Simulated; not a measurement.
# Te3Pt2: F on a Te site, part 2 of 4

What does F on a Te site do to the electrons of Te3Pt2 (C2/m host)? The defect is relaxed in a supercell and its densities are compared with the perfect crystal's.

DFT PBE, scalar-relativistic, plane waves, PAW. The steps go on from the part before.

## (4) The neutral defect

File input.yaml:

```yaml
crystal:
  lattice:
    - [6.957918, -4.017536, 0.0]
    - [6.957918, 4.017536, 0.0]
    - [-2.337081, 0.0, 17.762142]
  atoms:
    - { symbol: F, position: [0.0956465074, 0.1731528697, 0.7113364406], spin: 0.2 }
    - { symbol: Te, position: [0.1268009906, 0.6210492439, 0.7335063147] }
    - { symbol: Te, position: [0.6255775554, 0.1205895347, 0.7351378709] }
    - { symbol: Te, position: [0.6241738299, 0.6205170908, 0.7333331785] }
    - { symbol: Te, position: [0.4772104807, 0.4814585133, 0.8886749857] }
    - { symbol: Te, position: [0.4776915513, 0.9817920396, 0.8879223671] }
    - { symbol: Te, position: [0.9776815071, 0.4822472851, 0.8883130835] }
    - { symbol: Te, position: [0.9779600544, 0.9820719203, 0.8883098609] }
    - { symbol: Te, position: [0.4421728462, 0.40878384, 0.5825447417] }
    - { symbol: Te, position: [0.4292096494, 0.9258969537, 0.5789316271] }
    - { symbol: Te, position: [0.9290408355, 0.4330136307, 0.5752815513] }
    - { symbol: Te, position: [0.9390449323, 0.9267366871, 0.5787682018] }
    - { symbol: Te, position: [0.3792849767, 0.3782033325, 0.2654826172] }
    - { symbol: Te, position: [0.3820704339, 0.8767076043, 0.2669703197] }
    - { symbol: Te, position: [0.8805841387, 0.3760396522, 0.2667617634] }
    - { symbol: Te, position: [0.8781259148, 0.8757565482, 0.2671337495] }
    - { symbol: Te, position: [0.0156510551, 0.0205808699, 0.1136899735] }
    - { symbol: Te, position: [0.0162503848, 0.5202173849, 0.1128441728] }
    - { symbol: Te, position: [0.5169106813, 0.0192015542, 0.11276995] }
    - { symbol: Te, position: [0.5165166038, 0.5212868952, 0.1143606586] }
    - { symbol: Te, position: [0.072095487, 0.0695315028, 0.4234481664] }
    - { symbol: Te, position: [0.0749925032, 0.5684441958, 0.4237899458] }
    - { symbol: Te, position: [0.5707072637, 0.0728341295, 0.423753237] }
    - { symbol: Te, position: [0.5706892637, 0.5684440043, 0.4239057086] }
    - { symbol: Pt, position: [0.2752121152, 0.274293771, 0.6545342523], spin: 0.2 }
    - { symbol: Pt, position: [0.286104238, 0.7589322567, 0.6519266254], spin: 0.2 }
    - { symbol: Pt, position: [0.7807138867, 0.2745848661, 0.6545164071], spin: 0.2 }
    - { symbol: Pt, position: [0.7783981066, 0.775652921, 0.6548516877] }
    - { symbol: Pt, position: [0.2259687211, 0.2232849633, 0.3449447401] }
    - { symbol: Pt, position: [0.2255488852, 0.7244756843, 0.3447796197] }
    - { symbol: Pt, position: [0.7263878784, 0.2229850424, 0.3449838095] }
    - { symbol: Pt, position: [0.7270495902, 0.7222933918, 0.3477802858] }
    - { symbol: Pt, position: [0.172015004, 0.1747501149, 0.0426586563] }
    - { symbol: Pt, position: [0.1732083941, 0.6747870129, 0.0432270986] }
    - { symbol: Pt, position: [0.6700325057, 0.1773391563, 0.0428453783] }
    - { symbol: Pt, position: [0.6712324123, 0.6744516933, 0.0422391611] }
    - { symbol: Pt, position: [0.3230234066, 0.3258842919, 0.9592589743] }
    - { symbol: Pt, position: [0.3232891541, 0.826837742, 0.9587625157] }
    - { symbol: Pt, position: [0.823767151, 0.3266281042, 0.958535504] }
    - { symbol: Pt, position: [0.8228656596, 0.8269734901, 0.9589627193] }
magnetization:
  spin_polarized: true
basis:
  ecutwfc: 420
  fft_grid_basis: typed
kpoints:
  mp_grid: { grid: [2, 2, 1] }
hamiltonian:
  xc: pbe
  pseudopotentials: { kind: paw }
scf:
  occupations: { method: gaussian, width: 0.05 }
output:
  forces: true
  stress: false
  eigenvalues: true
  bader: true
  write_density: true
  volumetric_format: npy
  populations: true
```

Command:

```console
$ dft run input.yaml --threads 8 --pin off --max-ram 16384MiB --backend cpu --events-out ev --progress --plain --runs-dir out
```

What it wrote:

```text
Warning: RAYON_NUM_THREADS=8 ignored (pool sized by the plan → 8); use --threads N
Engine: dft, aarch64-unknown-linux-gnu
Pseudopotentials: kind: paw
Pseudopotential: F, paw, valence charge 7, recommended cutoff 420 eV (normal), F.paw
Pseudopotential: Te, paw, valence charge 16, recommended cutoff 420 eV (normal), Te.paw
Pseudopotential: Pt, paw, valence charge 18, recommended cutoff 420 eV (normal), Pt.paw
Functional definition: PBE
  parameter kappa = 0.804
  parameter beta = 0.06672455060314922
  exchange = pbe_x(kappa = kappa, mu = beta*pi^2/3)
  correlation = pbe_c(beta = beta)
Crystal: 40 atoms, lattice volume = 993.035 Å³
Basis set: ecut = 420 eV, 19463 PW (Γ), exchange–correlation on 108×108×240 points (8 copies of the dense FFT grid, shifted against one another)
Bands: 399, of which v1, the nominal top of the filled ones, is band 332 counted from 1 (331 counted from 0)
Symmetry: 1 space group operations
Space group: P1 (ITA 1), of the structure as read, at distance tolerance 1.0e-4 Å
Magnetic group: BNS 1.1 (UNI 1), of the structure as read, at distance tolerance 1.0e-4 Å
k-points: 4
Non-local potential: F, projectors of the file, l = 0: 2, l = 1: 2, l = 2: 1
Non-local potential: Te, projectors of the file, l = 0: 2, l = 1: 2, l = 2: 2, l = 3: 2
Non-local potential: Pt, projectors of the file, l = 0: 3, l = 1: 2, l = 2: 2, l = 3: 1
PAW form: soft (Blöchl's): semilocal exchange-correlation on the pseudo side does not see the compensation charge
PAW one-centre angular grid: F, 110 points (default); XC on 64 Gauss nodes
PAW one-centre angular grid: Te, 590 points (default); XC on 64 Gauss nodes
PAW one-centre angular grid: Pt, 590 points (default); XC on 64 Gauss nodes
Initial density: superposition of atomic densities (chi_scale 0.1, normalization cell, long waves 79 % of neutral atoms (reshape's long-wave potential 1.79 eV rms, cloud 1.95 Å wide))
Starting moments: Σ|m| = 0.8 μB on 4 of 40 sites
Initial wavefunctions: pseudopotential atomic-orbital guess
Functional: x = pbe(κ = 0.804, μ = 0.2195149727645171), c = pbe(β = 0.06672455060314922)
SCF iter   1: F=—  HF=-361735.124868 eV  |F-HF|=—  |Δ(HF+E_count)|=         —  Δρ=4.34e-2 (↑4.19e-2 ↓4.34e-2)  dr2=9.70e1  dr2_m=6.74e-2  M=0.589 μB ∫|m|=0.717 μB  β_m=0.30  ethr=3.10e-3  ⟨swp⟩=6.0  Hψ=11623  notcnv=0  defer=36
Mixer restart at iter 1: flushing history
preconditioner: auto → Kerker (q_TF=auto, 2.551 Å⁻¹)  [metal: Δε(μ)=0.025 eV  Ē_g=8.635 eV  σ=0.050 eV  W_gap=0.27  n_scr=284 (ndim 8)  ℏωp=20.6 eV  f_vac=0.028  D(μ)=33.67/eV (n_scr^D=262)]
spin=Collinear: Kerker preconditioning applied to the charge; magnetization (m = ρ↑ − ρ↓) channel mixes plain (no charge-response kernel on spin).
SCF iter   2: F=—  HF=-361732.222733 eV  |F-HF|=—  |Δ(HF+E_count)|=         —  Δρ=2.35e-2 (↑1.91e-2 ↓2.35e-2)  dr2=4.68e1  dr2_m=2.38e-1  M=0.740 μB ∫|m|=0.954 μB  β_m=0.30  ethr=3.10e-3  ⟨swp⟩=4.0  Hψ=5087  notcnv=0  defer=484
Mixer restart at iter 2: flushing history
SCF iter   3: F=—  HF=-361729.598496 eV  |F-HF|=—  |Δ(HF+E_count)|=    2.62e0  Δρ=1.36e-2 (↑1.36e-2 ↓1.21e-2)  dr2=2.60e1  dr2_m=5.86e-2  M=0.147 μB ∫|m|=0.290 μB  β_m=0.45  ethr=3.10e-3  ⟨swp⟩=2.4  Hψ=4589  notcnv=0  defer=486
SCF iter   4: F=—  HF=-361728.304803 eV  |F-HF|=—  |Δ(HF+E_count)|=    1.29e0  Δρ=6.03e-3 (↑5.48e-3 ↓6.03e-3)  dr2=1.02e1  dr2_m=9.42e-3  M=0.040 μB ∫|m|=0.085 μB  β_m=0.56  ethr=3.10e-3  ⟨swp⟩=2.2  Hψ=3643  notcnv=0  defer=485
SCF iter   5: F=—  HF=-361728.500929 eV  |F-HF|=—  |Δ(HF+E_count)|=   1.96e-1  Δρ=2.83e-3 (↑2.73e-3 ↓2.83e-3)  dr2=1.52e0  dr2_m=3.93e-3  M=0.021 μB ∫|m|=0.036 μB  β_m=0.75  ethr=1.53e-3  ⟨swp⟩=3.0  Hψ=4598  notcnv=0  defer=485
SCF iter   6: F=—  HF=-361728.453946 eV  |F-HF|=—  |Δ(HF+E_count)|=   4.70e-2  Δρ=1.25e-3 (↑1.25e-3 ↓1.04e-3)  dr2=4.21e-1  dr2_m=3.27e-3  M=0.011 μB ∫|m|=0.029 μB  β_m=0.76  ethr=2.30e-4  ⟨swp⟩=3.2  Hψ=4232  notcnv=0  defer=480
SCF iter   7: F=—  HF=-361728.429418 eV  |F-HF|=—  |Δ(HF+E_count)|=   2.45e-2  Δρ=9.49e-4 (↑6.22e-4 ↓9.49e-4)  dr2=1.04e-1  dr2_m=1.07e-3  M=0.006 μB ∫|m|=0.019 μB  β_m=0.85  ethr=6.35e-5  ⟨swp⟩=2.0  Hψ=4278  notcnv=0  defer=480
SCF iter   8: F=—  HF=-361728.438261 eV  |F-HF|=—  |Δ(HF+E_count)|=   8.84e-3  Δρ=4.15e-4 (↑3.78e-4 ↓4.15e-4)  dr2=4.98e-2  dr2_m=1.82e-4  M=0.004 μB ∫|m|=0.010 μB  β_m=0.84  ethr=1.56e-5  ⟨swp⟩=2.0  Hψ=4468  notcnv=0  defer=480
SCF iter   9: F=—  HF=-361728.436944 eV  |F-HF|=—  |Δ(HF+E_count)|=   1.32e-3  Δρ=2.36e-4 (↑2.09e-4 ↓2.36e-4)  dr2=1.43e-2  dr2_m=3.20e-5  M=0.002 μB ∫|m|=0.004 μB  β_m=0.86  ethr=7.51e-6  ⟨swp⟩=1.0  Hψ=3192  notcnv=0  defer=480
SCF iter  10: F=—  HF=-361728.436579 eV  |F-HF|=—  |Δ(HF+E_count)|=   3.65e-4  Δρ=1.12e-4 (↑1.12e-4 ↓1.01e-4)  dr2=2.84e-3  dr2_m=1.15e-5  M=0.001 μB ∫|m|=0.001 μB  β_m=0.89  ethr=2.16e-6  ⟨swp⟩=1.9  Hψ=3333  notcnv=0  defer=480
SCF iter  11: F=—  HF=-361728.436562 eV  |F-HF|=—  |Δ(HF+E_count)|=   1.70e-5  Δρ=8.73e-5 (↑7.19e-5 ↓8.73e-5)  dr2=9.13e-4  dr2_m=3.62e-6  M=0.000 μB ∫|m|=0.001 μB  β_m=0.88  ethr=4.28e-7  ⟨swp⟩=2.0  Hψ=3591  notcnv=0  defer=480
SCF iter  12: F=—  HF=-361728.436578 eV  |F-HF|=—  |Δ(HF+E_count)|=   1.59e-5  Δρ=3.91e-5 (↑3.73e-5 ↓3.91e-5)  dr2=2.69e-4  dr2_m=6.75e-7  M=-0.000 μB ∫|m|=0.000 μB  β_m=0.85  ethr=1.38e-7  ⟨swp⟩=2.0  Hψ=4492  notcnv=0  defer=480
SCF iter  13: F=—  HF=-361728.436566 eV  |F-HF|=—  |Δ(HF+E_count)|=   1.13e-5  Δρ=2.44e-5 (↑2.44e-5 ↓2.33e-5)  dr2=3.62e-5  dr2_m=7.20e-9  M=-0.000 μB ∫|m|=0.000 μB  β_m=0.82  ethr=4.06e-8  ⟨swp⟩=2.0  Hψ=4376  notcnv=0  defer=480
SCF iter  14: F=—  HF=-361728.436567 eV  |F-HF|=—  |Δ(HF+E_count)|=   3.98e-7  Δρ=9.67e-6 (↑8.98e-6 ↓9.67e-6)  dr2=1.20e-5  dr2_m=7.62e-9  M=-0.000 μB ∫|m|=0.000 μB  β_m=0.90  ethr=5.45e-9  ⟨swp⟩=2.0  Hψ=4408  notcnv=0  defer=480
SCF iter  15: F=—  HF=-361728.436567 eV  |F-HF|=—  |Δ(HF+E_count)|=   5.13e-7  Δρ=4.31e-6 (↑4.31e-6 ↓4.27e-6)  dr2=2.46e-6  dr2_m=1.72e-10  M=-0.000 μB ∫|m|=0.000 μB  β_m=0.89  ethr=1.81e-9  ⟨swp⟩=2.0  Hψ=4404  notcnv=0  defer=480
SCF iter  16: F=—  HF=-361728.436567 eV  |F-HF|=—  |Δ(HF+E_count)|=   2.12e-7  Δρ=2.85e-6 (↑2.80e-6 ↓2.85e-6)  dr2=1.49e-6  dr2_m=3.19e-10  M=-0.000 μB ∫|m|=0.000 μB  β_m=0.87  ethr=3.72e-10  ⟨swp⟩=2.0  Hψ=4294  notcnv=0  defer=480
SCF iter  17: F=—  HF=-361728.436567 eV  |F-HF|=—  |Δ(HF+E_count)|=   9.72e-9  Δρ=2.07e-6 (↑2.07e-6 ↓1.85e-6)  dr2=4.41e-7  dr2_m=2.12e-10  M=-0.000 μB ∫|m|=0.000 μB  β_m=0.87  ethr=2.24e-10  ⟨swp⟩=2.0  Hψ=4334  notcnv=0  defer=480
SCF iter  18: F=-361728.436567 eV  HF=-361728.436567 eV  |F-HF|=6.48e-8  |Δ(HF+E_count)|=   2.72e-8  Δρ=9.94e-7 (↑9.67e-7 ↓9.94e-7)  dr2=9.01e-8  dr2_m=3.76e-11  M=-0.000 μB ∫|m|=0.000 μB  ethr=1.51e-11  ⟨swp⟩=11.4  Hψ=18993  notcnv=0
SCF 1 converged in 18 iterations: F = -361728.436567 eV  dr2 = 9.01e-8
WARN: the starting moments were not kept: the SCF closed with an absolute magnetisation of 2.4e-5 μB, where they sum to 0.8 μB in size (4 sites). That is at most 0.1 of that sum. Measured as dr2_m measures the in/out step, that magnetisation stands 1.2e-11 eV from none, at or under the dr2_threshold of 1.0e-7 eV: it is no larger than a step whose dr2_m would equal this threshold. The system may hold no moment; this SCF shows only that its start led to no more than that. To try another start: raise the starting moments (crystal.atoms[].spin, magnetization.per_species, magnetization.initial_magnetization, or on a non-collinear deck that types none of these the spinor_matrix: blocks that start its atoms; where the total moment is fixed, keep their sum and leave initial_magnetization as it is; typed ones take the place of any that the run laid by itself, positive ones on a crystal's lanthanoids without a Hubbard term where scf.initial_density.shell_occupations: [] is typed) or, if the notice of its spin-set hold's release reads "site moments contracting" or "site moments show no strong build", lengthen the hold (scf.mixing.spin_hold: { on: { confirm: 4 } }). Each may lead to a state that holds a moment. A second SCF, from the converged charge density, with the starting moments and any scf.initial_density.shell_occupations laid on it anew, would have followed, and was not run: the deck does not ask for one (magnetization.retry_lost_moments is false, the default). To let it run, set magnetization.retry_lost_moments: true and run the deck again, where that key's refused combinations let it; where memory then withholds it, that run's warning says so.
SCF converged after 18 iterations
Magnetization: -0.0000 μB (331.5000 up, 331.5000 down)
Absolute magnetization: 0.0000 μB (∫|ρ↑−ρ↓|, with the PAW one-centre terms)
Spin contamination: 0.0000 ħ² per cell (⟨S²⟩ above its minimum at these occupations)
Per-site moments (μB) at R_I (Å): [(-1.1774674730935868e-6, 0.9645905951798317), (-1.6873202888267887e-8, 1.1074466652158819), (5.269450053155386e-8, 1.1185578232953146), (-1.747969221966564e-8, 1.1062948068509026), (-1.1361168145136383e-6, 1.0865826552623745), (-6.645601286101368e-7, 1.0871645626844737), (-7.00010538106314e-7, 1.0857542181308282), (-5.685595315579665e-7, 1.0849169144990713), (-1.1985261521456005e-8, 1.0745230046012586), (-6.163839100194041e-8, 1.0999127358881406), (-1.6285193783938682e-7, 1.1104844181057354), (-9.756598481186084e-8, 1.1011153215415321), (1.9589666187408493e-9, 1.118444682930511), (-3.25782858618877e-8, 1.1147690551509524), (1.4035351661722708e-8, 1.1125003214269031), (-2.4092005180048205e-8, 1.115770270746536), (-9.146603862391048e-7, 1.0887974020955622), (-8.95761197087294e-7, 1.087099911973203), (-9.122047820129919e-7, 1.0854291232616613), (-5.225599051811614e-7, 1.0845601650747556), (-1.4689180420650488e-7, 1.113331285024399), (-7.227036020493415e-8, 1.1116436736974418), (-8.90171047122175e-8, 1.1130438273507424), (-3.272730314730338e-8, 1.1135076361213145), (-2.6364401250861618e-8, 0.9645905951798317), (-2.542775750823625e-7, 1.0965653013490704), (-1.1142938879276752e-7, 0.9802037967634547), (-2.003831712529753e-8, 1.1104844181057354), (-2.7001802391695208e-8, 1.1125003214269031), (-7.85994192329244e-9, 1.113331285024399), (1.1076233823258255e-8, 1.114241779681394), (4.174071873981039e-8, 1.1116436736974418), (-5.049050115704981e-7, 1.0854291232616613), (-5.418716894033357e-7, 1.0845601650747556), (-5.579105882366021e-7, 1.0873545564907225), (-6.48618849149076e-7, 1.0863382758081486), (-5.182455089655203e-7, 1.0871645626844737), (-5.040597803352871e-7, 1.0865826552623745), (-5.177975529140468e-7, 1.0849169144990713), (-4.843416556103965e-7, 1.0866427321355474)]
Free energy (F): -361728.436567 eV
Harris-Foulkes:  -361728.436567 eV  (|F-HF|=6.48e-8)
Internal energy: -361728.396488 eV  (E = F + TS)
E sigma→0 (E₀):  -361728.416528 eV
Entropy (-TS):   -0.040079 eV (-1.002 meV/atom)
Fermi energy:    12.744375 eV
--- Per-component energies (eV) ---
  E_band       = -9843.753149
  E_kinetic    = 14567.805649
  E_local      = -70052.200959  (includes V_loc(G=0)·N_el)
  E_nonlocal   = -3873.320417
  E_hartree    = 35149.137892
  E_xc         = -7130.553803
  E_vxc        = -7347.845662  (∫ρ·V_xc dr)
  E_paw        = -258706.022076  (= ΣΔE_a)
  E_vpaw       = -13436.453212  (= ΣTr[D̂ρ^β])
  E_aug_tail   = 0.001338  (compensation charges beyond the density's cutoff)
  E_ewald      = -71683.244113
  E_smearing   = -0.040079  (= −TS)
  E_closure    = 0.000000  (closes the sum)
  Σ components = -361728.436567   (vs F -361728.436567, Δ=0.00e0)
--- Forces (eV/Å), atoms counted from 1 ---
  atom   1  F      0.02091893     0.02622800    -0.00736433
  atom   2  Te     0.00380304     0.00609810     0.00161237
  atom   3  Te    -0.00277087    -0.01495110    -0.01489781
  atom   4  Te     0.02056777     0.00088289     0.01319994
  atom   5  Te     0.00677417     0.01287753     0.00646395
  atom   6  Te    -0.00080673     0.00597462     0.01090385
  atom   7  Te    -0.00214818    -0.00296314     0.00200273
  atom   8  Te    -0.00035368    -0.00035446     0.00500304
  atom   9  Te    -0.01729421    -0.02549587     0.03379328
  atom  10  Te    -0.00000366    -0.01171709    -0.02731253
  atom  11  Te    -0.01062234    -0.01246607     0.01539304
  atom  12  Te    -0.01208293    -0.00534075    -0.02079538
  atom  13  Te     0.00241069    -0.00578820    -0.00770177
  atom  14  Te    -0.00685376     0.00718574    -0.00482432
  atom  15  Te    -0.00096036    -0.00033025    -0.00747831
  atom  16  Te     0.01352088    -0.00621970    -0.01010276
  atom  17  Te     0.00690570     0.00520266    -0.00182819
  atom  18  Te    -0.00350183     0.00599934     0.00094007
  atom  19  Te    -0.00783843     0.00967094    -0.00335742
  atom  20  Te     0.00674447     0.00187544    -0.00699333
  atom  21  Te    -0.00217802     0.00429799     0.01636855
  atom  22  Te     0.00979734    -0.01509157     0.01820553
  atom  23  Te     0.00736144     0.00826067     0.01030543
  atom  24  Te    -0.01716237     0.00033159     0.02108134
  atom  25  Pt     0.00336902     0.00974656    -0.02404008
  atom  26  Pt    -0.01106981     0.01298310    -0.01347169
  atom  27  Pt     0.00227285     0.00146138    -0.02522065
  atom  28  Pt     0.00117713     0.00372655     0.00755095
  atom  29  Pt     0.00068286    -0.00094095    -0.00086533
  atom  30  Pt    -0.00273835     0.00194728    -0.00302135
  atom  31  Pt    -0.00104101    -0.00073898    -0.00355979
  atom  32  Pt     0.00045931     0.00360552     0.00878394
  atom  33  Pt    -0.00266691    -0.01023904    -0.00135398
  atom  34  Pt     0.00424530    -0.00541629     0.00515276
  atom  35  Pt     0.00742429    -0.00082980     0.00925319
  atom  36  Pt     0.00724043    -0.00211299     0.01327749
  atom  37  Pt    -0.01831329    -0.00392318    -0.01454496
  atom  38  Pt     0.00540944     0.00408179     0.00313364
  atom  39  Pt     0.00561511    -0.00829024    -0.00097021
  atom  40  Pt    -0.01634368     0.00071295    -0.00275392
  max |Σ_I F_I| component: 5.91e-5 eV/Å
--- Band table (eV; the first three rows and the last of 8) ---
[... 4 lines left out ...]
--- Löwdin populations: 40 sites ---
  site symbol       q [e]    m [muB]
     0      F      7.5927    -0.0000
     1     Te     15.9730    -0.0000
     2     Te     15.9838     0.0000
     3     Te     15.9708    -0.0000
     4     Te     15.9142    -0.0000
     5     Te     15.9105    -0.0000
     6     Te     15.8937    -0.0000
     7     Te     15.8935    -0.0000
     8     Te     15.6471    -0.0000
     9     Te     16.0087    -0.0000
    10     Te     15.9977    -0.0000
    11     Te     16.0128    -0.0000
    12     Te     15.9904     0.0000
    13     Te     15.9714    -0.0000
    14     Te     15.9670     0.0000
    15     Te     15.9778    -0.0000
    16     Te     15.9285    -0.0000
    17     Te     15.9213    -0.0000
    18     Te     15.9155    -0.0000
    19     Te     15.9059    -0.0000
    20     Te     15.9935    -0.0000
    21     Te     16.0050    -0.0000
    22     Te     15.9965    -0.0000
    23     Te     16.0130    -0.0000
    24     Pt     17.6644     0.0000
    25     Pt     17.7870    -0.0000
    26     Pt     17.6730    -0.0000
    27     Pt     17.7671    -0.0000
    28     Pt     17.7688    -0.0000
    29     Pt     17.7707    -0.0000
    30     Pt     17.7688     0.0000
    31     Pt     17.7720     0.0000
    32     Pt     17.8863    -0.0000
    33     Pt     17.8925    -0.0000
    34     Pt     17.8965    -0.0000
    35     Pt     17.8989    -0.0000
    36     Pt     17.8852    -0.0000
    37     Pt     17.8876    -0.0000
    38     Pt     17.8863    -0.0000
    39     Pt     17.8716    -0.0000
  spilling = 0.005338 (of n_electrons = 663.000000)
--- Bader charges: 40 sites ---
  site symbol  charge [e]  shift [e]    m [muB]
     0      F     -0.6665     0.0006     0.0000
     1     Te      0.2455     0.0003     0.0000
     2     Te      0.2249     0.0001     0.0000
     3     Te      0.2473     0.0003     0.0000
     4     Te      0.3627     0.0008     0.0000
     5     Te      0.3805     0.0008     0.0000
     6     Te      0.3997     0.0008     0.0000
     7     Te      0.3904     0.0008     0.0000
     8     Te      0.5835     0.0007     0.0000
     9     Te      0.2218     0.0004     0.0000
    10     Te      0.2254     0.0002     0.0000
    11     Te      0.2152     0.0004     0.0000
    12     Te      0.2253     0.0002     0.0000
    13     Te      0.2455     0.0002     0.0000
    14     Te      0.2503     0.0002     0.0000
    15     Te      0.2428     0.0002     0.0000
    16     Te      0.3417     0.0008     0.0000
    17     Te      0.3581     0.0008     0.0000
    18     Te      0.3643     0.0008     0.0000
    19     Te      0.3637     0.0008     0.0000
    20     Te      0.2357     0.0003     0.0000
    21     Te      0.2184     0.0003     0.0000
    22     Te      0.2238     0.0003     0.0000
    23     Te      0.2123     0.0003     0.0000
    24     Pt     -0.2387     0.0009     0.0000
    25     Pt     -0.3852     0.0008     0.0000
    26     Pt     -0.2480     0.0008     0.0000
    27     Pt     -0.4609     0.0005     0.0000
    28     Pt     -0.4658     0.0005     0.0000
    29     Pt     -0.4660     0.0005     0.0000
    30     Pt     -0.4657     0.0005     0.0000
    31     Pt     -0.4532     0.0005     0.0000
    32     Pt     -0.3614     0.0008     0.0000
    33     Pt     -0.3664     0.0008     0.0000
    34     Pt     -0.3661     0.0008     0.0000
    35     Pt     -0.3680     0.0008     0.0000
    36     Pt     -0.3660     0.0008     0.0000
    37     Pt     -0.3682     0.0008     0.0000
    38     Pt     -0.3701     0.0008     0.0000
    39     Pt     -0.3625     0.0008     0.0000
  estimated error of the sums over rays = 4.5e-4 e
```

Wall time 2.4 min (8 threads of Arm Neoverse V2, shared host); peak memory 10 GiB.

Density of the defect cell less that of the perfect one in a lattice plane of the grid's cell (edges 8.03 and 8.03 Å, at 0.733 of the third edge), which holds Te.

Ten even steps from '0' (-13.42 e/Å³) to '9' (0.86 e/Å³):
```
999999999999999999999999
999999999999999999999999
999999999999999999999999
999999999999999999999999
999999999999999999999999
999999999999999999999999
988999999999999999999999
998999999999999999999999
999999999999999999999999
999999999999999999999999
999999999999999999999999
999999999999999999999999
999999999999999999999999
999999999999999999999999
999999999999999999999999
999999999999999999999999
963368999999998999999999
983027999999999999999999
998657899999999999999999
999988999999999999999999
```
Columns run along the first of these edges and rows up along the second, over one cell in 24 and 20 even steps from the bottom left corner. Atoms in the plane (fractional): Te at (0.13, 0.62), Te at (0.63, 0.12), Te at (0.62, 0.62).

[end of part 2 of 4]
